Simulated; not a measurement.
# GaNHO (doublet): inputs that go wrong

2 inputs are run for GaNHO (doublet) as typed; the log has to tell whether the result can be used and what must change.

Program: an electronic-structure code, Gaussian basis. Level of theory: the settings change from run to run. These are calculated values, not measurements.

20 further runs of the same task are left out: 8 that didn't finish, 12 set aside as unsound or not needed.

### 1 The geometry

The geometry is a PBE0/def2-TZVP stationary point (not a proven minimum). No spin-orbit coupling is included. The filled d shell of Ga may be among the frozen orbitals whatever the setting's name suggests; the logs give the count.

4 atoms, charge 0, spin multiplicity 2.

Atoms are counted from 1 here; the program's logs count them from 0.

Bond lengths: N1–Ga2 1.824 Å, N1–H4 1.026 Å, Ga2–O3 1.646 Å. Angles: Ga2–N1–H4 110.7°, N1–Ga2–O3 174.4°.

Geometry (Å):

| atom | x (Å) | y (Å) | z (Å) |
| --- | --- | --- | --- |
| N1 | 0.0000 | -0.3052 | 1.2088 |
| Ga2 | 0.0000 | -0.1484 | -0.6080 |
| O3 | 0.0000 | -0.1665 | -2.2536 |
| H4 | 0.0000 | 0.6201 | 1.6528 |

### 2 Attempt 1

in.yaml

```yaml
crystal:
  periodic: [false, false, false]
  atoms:
    - {symbol: N, position_ang: [0.000002, -0.305202, 1.208781]}
    - {symbol: Ga, position_ang: [-0.000020, -0.148364, -0.607989]}
    - {symbol: O, position_ang: [0.000006, -0.166513, -2.253636]}
    - {symbol: H, position_ang: [0.000012, 0.620079, 1.652845]}
basis:
  gaussian: {orbitals: STO-3G, fitting: {mean_field: def2-universal-jkfit}}
magnetization: {spin_polarized: false, initial_magnetization: 1}
correlation: {method: fic_mrcisd_q, electrons: outside_noble_gas, active_space: {window: {electrons: 3, orbitals: 3}, states: [{multiplicity: 2, weights: [1, 1]}], root: 2}}
```

The run is started by

```sh
$ dft run in.yaml --threads 1 --pin off --events-out ev --progress --plain --max-ram 2393MiB
```

Log:

```text
Error: the active space averages no state 2, counted from zero
```

Wall time 0.03 s (1 thread of Arm Neoverse N1, shared host).

Diagnosis: The run was refused. The root asked for lies beyond the states averaged. To mend it, average more states or name a lower root.

### 3 Attempt 2

in.yaml

```yaml
crystal:
  periodic: [false, false, false]
  atoms:
    - {symbol: N, position_ang: [0.000002, -0.305202, 1.208781]}
    - {symbol: Ga, position_ang: [-0.000020, -0.148364, -0.607989]}
    - {symbol: O, position_ang: [0.000006, -0.166513, -2.253636]}
    - {symbol: H, position_ang: [0.000012, 0.620079, 1.652845]}
basis:
  gaussian: {orbitals: cc-pVDZ}
magnetization: {spin_polarized: false, initial_magnetization: 1}
correlation: {active_space: {ras: {orbitals: [7, 1, 36], electrons: 12, max_holes: 2, max_particles: 2}, fixed_orbitals: true}}
```

The command is unchanged.

Log:

```text
Functional definition: HF
  name "HF"
  cite "Fock, Z. Phys. 61, 126 (1930) doi:10.1007/BF01340294"
  parent pbe
  exchange = exact_x
  correlation = 0
634 factors; integrals over basis functions are off by at most 1.1e-3 eV
mean field evaluation 1: about -55859.6594 eV, gradient 4.9e1 eV
mean field evaluation 2: about -55859.6925 eV, gradient 4.9e1 eV
mean field evaluation 4: about -55863.7299 eV, gradient 2.3e1 eV
mean field evaluation 8: about -55865.3918 eV, gradient 9.7e-1 eV
mean field evaluation 16: about -55865.4052 eV, gradient 3.3e-6 eV
mean field evaluation 32: about -55864.3614 eV, gradient 9.4e-1 eV
mean field evaluation 64: about -55865.3237 eV, gradient 2.2e0 eV
mean field -55865.40519593 eV, -2053.0157740188 hartree, gradient 3.3e-6 eV, S^2 0.750000; 6 other end points of the search recorded, 0 dependent functions left out
reference -55865.40519593 eV, -2053.0157740188 hartree; 24, 23 occupied and 36, 37 virtual orbitals, 634 factors
Error: 12 electrons in 44 orbitals form no window around the highest filled level of the reference
```

It took 4.7 s on 1 thread of Arm Neoverse N1, shared host.

Diagnosis: The run stopped with an error. The electron count of the restricted space is wrong. Fix: count the correlated electrons again.

### 4 How the runs ended

| attempt | level | ended | cause | time |
| --- | --- | --- | --- | --- |
| 1 | MRCISD+Q(3,3)/STO-3G | refused | the root asked for lies beyond the states averaged | 0.03 s |
| 2 | CISD/cc-pVDZ | stopped by an error | the electron count of the restricted space is wrong | 4.7 s |

1 refused, 1 stopped by an error.
